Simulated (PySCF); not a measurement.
# C₄H₁₀O₃S: NMR shifts and electronic excitations in gas and solvents, part 2 of 2

PySCF 2.14.0. Atoms count from 0. The steps go on from the part before.

### Step 7. Ultraviolet spectrum: CAM-B3LYP/def2-SVPD

What the job is given:

```
{"job": {"kind": "uv", "xc": "CAM-B3LYP", "basis": "def2-SVPD", "dynamic": true, "nstates": 6, "ntriplets": 0}, "charge": 0, "multiplicity": 1}
C     -0.028731     0.487282     1.205636
C     -0.284195     0.164799    -0.260176
C     -1.627367    -0.535298    -0.458895
C     -0.147972     1.388197    -1.157428
S      0.958943    -1.056829    -0.791365
O      0.996487    -2.160594     0.159898
O      0.808679    -1.290084    -2.212476
O      2.353126    -0.231497    -0.585860
H     -0.795148     1.194930     1.556488
H     -0.080553    -0.418687     1.825456
H      0.955172     0.958330     1.344252
H     -2.434735     0.147180    -0.153385
H     -1.778403    -0.805849    -1.513386
H     -1.693206    -1.448035     0.150743
H     -0.918190     2.123386    -0.878609
H      0.838884     1.858746    -1.043971
H     -0.286747     1.118420    -2.213454
H      2.818617    -0.664048     0.146298
```

Method: TDDFT CAM-B3LYP/def2-SVPD, vertical, gas phase, core orbitals frozen in the response.

Log:

```text
coarse grid: 15432 points
cycle   1  E = -781.3176240621  dE =  1.758e+00  |g| = 1.219e+00  |ddm| = 9.668e+00
cycle   2  E = -781.0052813673  dE =  3.123e-01  |g| = 1.824e+00  |ddm| = 4.055e+00
cycle   3  E = -781.6003050843  dE = -5.950e-01  |g| = 1.659e-01  |ddm| = 2.420e+00
cycle   4  E = -781.6048923191  dE = -4.587e-03  |g| = 7.518e-02  |ddm| = 3.584e-01
cycle   5  E = -781.6058948650  dE = -1.003e-03  |g| = 1.742e-02  |ddm| = 1.160e-01
cycle   6  E = -781.6059579059  dE = -6.304e-05  |g| = 4.419e-03  |ddm| = 4.126e-02
cycle   7  E = -781.6059623294  dE = -4.423e-06  |g| = 1.310e-03  |ddm| = 9.112e-03
final grid: 143928 points
cycle   8  E = -781.7274127100  dE = -4.299e-05  |g| = 4.250e-03  |ddm| = 2.083e-01
cycle   9  E = -781.7274113000  dE =  1.410e-06  |g| = 5.213e-03  |ddm| = 3.132e-02
cycle  10  E = -781.7274170571  dE = -5.757e-06  |g| = 8.116e-04  |ddm| = 7.887e-03
cycle  11  E = -781.7274171713  dE = -1.143e-07  |g| = 2.825e-04  |ddm| = 1.477e-03
cycle  12  E = -781.7274171870  dE = -1.567e-08  |g| = 1.140e-04  |ddm| = 9.086e-04
cycle  13  E = -781.7274171896  dE = -2.585e-09  |g| = 1.915e-05  |ddm| = 2.231e-04
cycle  14  E = -781.7274171897  dE = -7.958e-11  |g| = 8.312e-06  |ddm| = 6.214e-05
converged SCF energy = -781.7274171897

Static polarisability (au): isotropic 78.845, principal 75.855 77.853 82.828

Singlet excitations
state   eV       nm        f      main configurations
  1   7.9524    155.9   0.02819   H->L 0.52, H-1->L 0.32
  2   8.1225    152.6   0.04436   H-1->L 0.53, H->L 0.34
  3   8.4987    145.9   0.00113   H-2->L 0.51, H->L+6 0.15
  4   8.6380    143.5   0.00576   H->L+6 0.25, H-2->L 0.19, H->L+2 0.16
  5   8.7463    141.8   0.00481   H-1->L+6 0.38, H-1->L+2 0.16
  6   8.8437    140.2   0.03573   H-3->L 0.56
```

Run time: 2.1 min. Hardware: 1 thread, shared host.

The orbitals next to the gap, with their largest atomic shares:

| orbital | eV | atoms |
| --- | --- | --- |
| HOMO−3 | -11.44 | O7 31 %, O5 27 %, O6 20 % |
| HOMO−2 | -10.97 | O6 44 %, O5 34 %, S4 8 % |
| HOMO−1 | -10.50 | O5 46 %, O6 34 %, S4 6 % |
| HOMO | -10.30 | O6 29 %, O5 21 %, C1 14 % |
| LUMO | 0.61 | S4 27 %, O7 20 %, H17 14 % |
| LUMO+1 | 1.29 | S4 13 %, H11 13 %, H8 10 % |
| LUMO+2 | 1.74 | S4 40 %, O5 8 %, O6 8 % |

With each of the 6 states as a Gaussian band of 0.4 eV half-width at 1/e, the curve within the window shown has maxima at 154 nm (ε 2,900), 143 nm (ε 2,000) L/(mol cm). Beyond the last state computed it falls off for lack of states. The curve at chosen wavelengths:

```json
{"nm": "136", "ε (L/mol/cm)": "950"}
{"nm": "137", "ε (L/mol/cm)": "1211"}
{"nm": "139", "ε (L/mol/cm)": "1678"}
{"nm": "140", "ε (L/mol/cm)": "1841"}
{"nm": "141", "ε (L/mol/cm)": "1941"}
{"nm": "143", "ε (L/mol/cm)": "1984"}
{"nm": "144", "ε (L/mol/cm)": "1966"}
{"nm": "145", "ε (L/mol/cm)": "1956"}
{"nm": "147", "ε (L/mol/cm)": "2043"}
{"nm": "148", "ε (L/mol/cm)": "2157"}
{"nm": "149", "ε (L/mol/cm)": "2310"}
{"nm": "151", "ε (L/mol/cm)": "2653"}
{"nm": "152", "ε (L/mol/cm)": "2794"}
{"nm": "153", "ε (L/mol/cm)": "2882"}
{"nm": "154", "ε (L/mol/cm)": "2904"}
{"nm": "156", "ε (L/mol/cm)": "2726"}
{"nm": "157", "ε (L/mol/cm)": "2538"}
{"nm": "158", "ε (L/mol/cm)": "2301"}
{"nm": "160", "ε (L/mol/cm)": "1751"}
{"nm": "161", "ε (L/mol/cm)": "1472"}
{"nm": "162", "ε (L/mol/cm)": "1208"}
{"nm": "164", "ε (L/mol/cm)": "760"}
{"nm": "165", "ε (L/mol/cm)": "584"}
{"nm": "166", "ε (L/mol/cm)": "439"}
{"nm": "168", "ε (L/mol/cm)": "234"}
{"nm": "169", "ε (L/mol/cm)": "167"}
```

Ground-state properties from the same run:

| property | computed |
| --- | --- |
| dipole moment (D) | 4.23 |
| polarisability (Å³) | 11.68 |
| HOMO–LUMO gap (eV) | 10.91 |
| −ε(HOMO) (eV) | 10.30 |
| C6 with itself (au) | 2917 |

### Step 8. Ultraviolet spectrum: CAM-B3LYP/def2-SVPD in benzene

The job, as its differences from that of step 7:

```diff
@@ -1,2 +1,2 @@
-{"job": {"kind": "uv", "xc": "CAM-B3LYP", "basis": "def2-SVPD", "dynamic": true, "nstates": 6, "ntriplets": 0}, "charge": 0, "multiplicity": 1}
+{"job": {"kind": "uv", "xc": "CAM-B3LYP", "basis": "def2-SVPD", "solvent": "benzene", "nstates": 6, "ntriplets": 0}, "charge": 0, "multiplicity": 1}
 C     -0.028731     0.487282     1.205636
```

With the program's defaults for keys left out, this is: TDDFT CAM-B3LYP/def2-SVPD, vertical, IEF-PCM benzene (non-equilibrium linear response), core orbitals frozen in the response.

Log:

```text
coarse grid: 15432 points
cycle   1  E = -781.3320345006  dE =  1.744e+00  |g| = 1.210e+00  |ddm| = 9.686e+00
cycle   2  E = -781.0531215806  dE =  2.789e-01  |g| = 1.764e+00  |ddm| = 3.996e+00
cycle   3  E = -781.6089329414  dE = -5.558e-01  |g| = 1.452e-01  |ddm| = 2.360e+00
cycle   4  E = -781.6123827989  dE = -3.450e-03  |g| = 7.000e-02  |ddm| = 3.415e-01
cycle   5  E = -781.6132639086  dE = -8.811e-04  |g| = 1.550e-02  |ddm| = 1.081e-01
cycle   6  E = -781.6133125516  dE = -4.864e-05  |g| = 4.085e-03  |ddm| = 3.699e-02
cycle   7  E = -781.6133165262  dE = -3.975e-06  |g| = 8.842e-04  |ddm| = 8.746e-03
final grid: 143928 points
cycle   8  E = -781.7347362501  dE = -4.344e-05  |g| = 3.985e-03  |ddm| = 2.093e-01
cycle   9  E = -781.7347358968  dE =  3.533e-07  |g| = 4.410e-03  |ddm| = 3.154e-02
cycle  10  E = -781.7347402493  dE = -4.352e-06  |g| = 6.169e-04  |ddm| = 7.726e-03
cycle  11  E = -781.7347403115  dE = -6.221e-08  |g| = 2.654e-04  |ddm| = 1.388e-03
cycle  12  E = -781.7347403253  dE = -1.377e-08  |g| = 9.032e-05  |ddm| = 8.269e-04
cycle  13  E = -781.7347403268  dE = -1.580e-09  |g| = 1.762e-05  |ddm| = 1.627e-04
cycle  14  E = -781.7347403269  dE = -7.140e-11  |g| = 6.957e-06  |ddm| = 5.266e-05
converged SCF energy = -781.7347403269

Static polarisability (au): isotropic 89.891, principal 86.688 89.100 93.886

Singlet excitations
state   eV       nm        f      main configurations
  1   8.1053    153.0   0.06921   H->L 0.62, H-1->L 0.23
  2   8.2667    150.0   0.05173   H-1->L 0.61, H->L 0.26
  3   8.6056    144.1   0.01184   H->L+5 0.32, H-2->L 0.13, H->L+2 0.13
  4   8.7028    142.5   0.00794   H-2->L 0.51
  5   8.8146    140.7   0.01030   H-1->L+5 0.33, H-1->L+2 0.15, H-2->L 0.09
  6   8.9594    138.4   0.05849   H-3->L 0.67
```

Wall time 1.7 min (1 thread, shared host).

Key values: HOMO -10.30 eV, LUMO 0.77 eV; lowest singlet 8.11 eV.

### Step 9. Excited states and response: CAM-B3LYP/def2-SVPD in chloroform

The job, as its differences from that of step 8:

```diff
@@ -1,2 +1,2 @@
-{"job": {"kind": "uv", "xc": "CAM-B3LYP", "basis": "def2-SVPD", "solvent": "benzene", "nstates": 6, "ntriplets": 0}, "charge": 0, "multiplicity": 1}
+{"job": {"kind": "uv", "xc": "CAM-B3LYP", "basis": "def2-SVPD", "solvent": "chloroform", "nstates": 6, "ntriplets": 0}, "charge": 0, "multiplicity": 1}
 C     -0.028731     0.487282     1.205636
```

With the program's defaults for keys left out, this is: TDDFT CAM-B3LYP/def2-SVPD, vertical, IEF-PCM chloroform (non-equilibrium linear response), core orbitals frozen in the response.

Log:

```text
coarse grid: 15432 points
cycle   1  E = -781.3396595423  dE =  1.736e+00  |g| = 1.205e+00  |ddm| = 9.694e+00
cycle   2  E = -781.0758575968  dE =  2.638e-01  |g| = 1.736e+00  |ddm| = 3.974e+00
cycle   3  E = -781.6137759460  dE = -5.379e-01  |g| = 1.356e-01  |ddm| = 2.336e+00
cycle   4  E = -781.6167491082  dE = -2.973e-03  |g| = 6.760e-02  |ddm| = 3.332e-01
cycle   5  E = -781.6175768647  dE = -8.278e-04  |g| = 1.466e-02  |ddm| = 1.045e-01
cycle   6  E = -781.6176197701  dE = -4.291e-05  |g| = 3.958e-03  |ddm| = 3.478e-02
cycle   7  E = -781.6176235452  dE = -3.775e-06  |g| = 7.588e-04  |ddm| = 8.545e-03
final grid: 143928 points
cycle   8  E = -781.7390246419  dE = -4.357e-05  |g| = 3.924e-03  |ddm| = 2.098e-01
cycle   9  E = -781.7390244999  dE =  1.419e-07  |g| = 4.236e-03  |ddm| = 3.172e-02
cycle  10  E = -781.7390285532  dE = -4.053e-06  |g| = 5.651e-04  |ddm| = 7.681e-03
cycle  11  E = -781.7390286056  dE = -5.245e-08  |g| = 2.499e-04  |ddm| = 1.404e-03
cycle  12  E = -781.7390286183  dE = -1.268e-08  |g| = 7.072e-05  |ddm| = 8.115e-04
cycle  13  E = -781.7390286193  dE = -9.541e-10  |g| = 1.738e-05  |ddm| = 1.343e-04
converged SCF energy = -781.7390286193

Static polarisability (au): isotropic 97.584, principal 94.401 97.078 101.272

Singlet excitations
state   eV       nm        f      main configurations
  1   8.1765    151.6   0.08519   H->L 0.67, H-1->L 0.19
  2   8.3415    148.6   0.04633   H-1->L 0.65, H->L 0.22
  3   8.6338    143.6   0.01790   H->L+5 0.38, H->L+1 0.13, H->L+2 0.11
  4   8.7564    141.6   0.00510   H-2->L 0.61, H-1->L+5 0.08
  5   8.8534    140.0   0.00909   H-1->L+5 0.34, H-1->L+2 0.10, H-2->L 0.09
  6   9.0279    137.3   0.05788   H-3->L 0.36, H-5->L 0.30
```

It took 1.9 min on 1 thread, shared host.

This run: HOMO -10.32 eV, LUMO 0.83 eV; lowest singlet 8.18 eV.

### Step 10. Comparing the runs: NMR shifts

Shifts (ppm), means over like atoms, with basis size and wall time:

| run | C1 | C0 | H17 | H8 | S4 | O5 | O7 | functions | time |
| --- | --- | --- | --- | --- | --- | --- | --- | --- | --- |
| PBE0/pcSseg-1 in benzene | 67.1 | 24.9 | 4.47 | 1.43 | 356 | 219.8 | 197.4 | 193 | 58 s |
| PBE0/pcSseg-1 in chloroform | 68.1 | 24.9 | 4.75 | 1.45 | 357 | 218.5 | 198.9 | 193 | 67 s |
| WP04/pcSseg-1 in chloroform | 76.5 | 25.5 | 5.02 | 1.51 | 358 | 215.6 | 195.5 | 193 | 59 s |
| wB97X-D/pcSseg-1 in chloroform | 68.5 | 25.1 | 4.79 | 1.46 | 362 | 214.1 | 195.9 | 193 | 63 s |
| measured | 55.9 | 25.0 | – | – | – | – | – | – | – |

Measured: solution, not stated per compound (mostly CDCl3 or CCl4); Pretsch, Buehlmann, Badertscher, Structure Determination of Organic Compounds, 4th ed. (2009).

### Step 11. Run by run: electronic excitations

Excitations and ground-state properties, with basis size and wall time:

| run | lowest singlet (eV) | brightest (eV) | f | gap (eV) | α (Å³) | μ (D) | functions | time |
| --- | --- | --- | --- | --- | --- | --- | --- | --- |
| CAM-B3LYP/def2-SVPD | 7.95 | 8.12 | 0.044 | 10.91 | 11.68 | 4.23 | 256 | 2.1 min |
| CAM-B3LYP/def2-SVPD in benzene | 8.11 | 8.11 | 0.069 | 11.07 | 13.32 | 4.81 | 256 | 1.7 min |
| CAM-B3LYP/def2-SVPD in chloroform | 8.18 | 8.18 | 0.085 | 11.14 | 14.46 | 5.19 | 256 | 1.9 min |

The continuum's effect on the ground state:

| solvent | ε | polarisation energy (Eh) | μ (D) |
| --- | --- | --- | --- |
| benzene | 2.27 | -0.0079 | 4.81 |
| chloroform | 4.71 | -0.0131 | 5.19 |

### Step 12. Outcome

What follows sums up all 2 parts.

| quantity | value |
| --- | --- |
| point group | C1 |
| rotational constants (main isotopes) | 2.35, 1.58, 1.57 GHz |
| ¹³C shifts against TMS (PBE0/pcSseg-1, benzene, means over atoms taken as alike) | 67.1, 24.9 ppm |
| ¹H shifts against TMS (PBE0/pcSseg-1, benzene, means over atoms taken as alike) | 4.47, 1.43 ppm |
| ³³S shifts against CS2 (PBE0/pcSseg-1, benzene) | 356 ppm |
| ¹⁷O shifts against H2O (PBE0/pcSseg-1, benzene, means over atoms taken as alike) | 219.8, 197.4 ppm |
| measured, and computed on the same scale | C1 δ 55.9, 67.1; C0 δ 25.0, 24.9 ppm |
| lowest singlet (CAM-B3LYP/def2-SVPD) | 7.95 eV (156 nm), f = 0.028 |
| brightest single state of those computed | state 2, 8.12 eV, f = 0.044 |
| range of the shift of S4 (PBE0/pcSseg-1 runs) | 356 to 357 ppm |
| range of the lowest singlet | 7.95 to 8.18 eV |

Over 8 steps the energy fell by 0.119 eV; of the close pairs, S4–O5 changed most, 1.435 to 1.458 Å. At PBE0/pcSseg-1: The largest span, 255 ppm, is at S4, where the paramagnetic term is -912 ppm. 2 measured ¹³C shifts can be compared: mean absolute error 5.7 ppm, mean signed error +5.5 ppm. Vibration and temperature are missing from the calculation, and it holds one conformer, so part of the miss against the measured shifts is not the functional's. The first singlet state (HOMO→LUMO 0.52, HOMO−1→LUMO 0.32) lies at 7.95 eV and is weak; of the 6 states computed, the strongest absorption comes from state 2 at 8.12 eV (the last state computed is bright too, and its partners may lie past the list). At one level, PBE0/pcSseg-1: Across the 2 runs the shift of S4 moves most, between 356 (PBE0/pcSseg-1 in benzene) and 357 ppm (PBE0/pcSseg-1 in chloroform). The lowest singlet runs from 7.95 eV (CAM-B3LYP/def2-SVPD) to 8.18 eV (CAM-B3LYP/def2-SVPD in chloroform), while the orbital gap spans 10.91 to 11.14 eV. The lowest state need not be the same one in every run. The continuum holds electrostatics alone: no hydrogen bonds to the solvent, and the gas-phase geometry is kept.
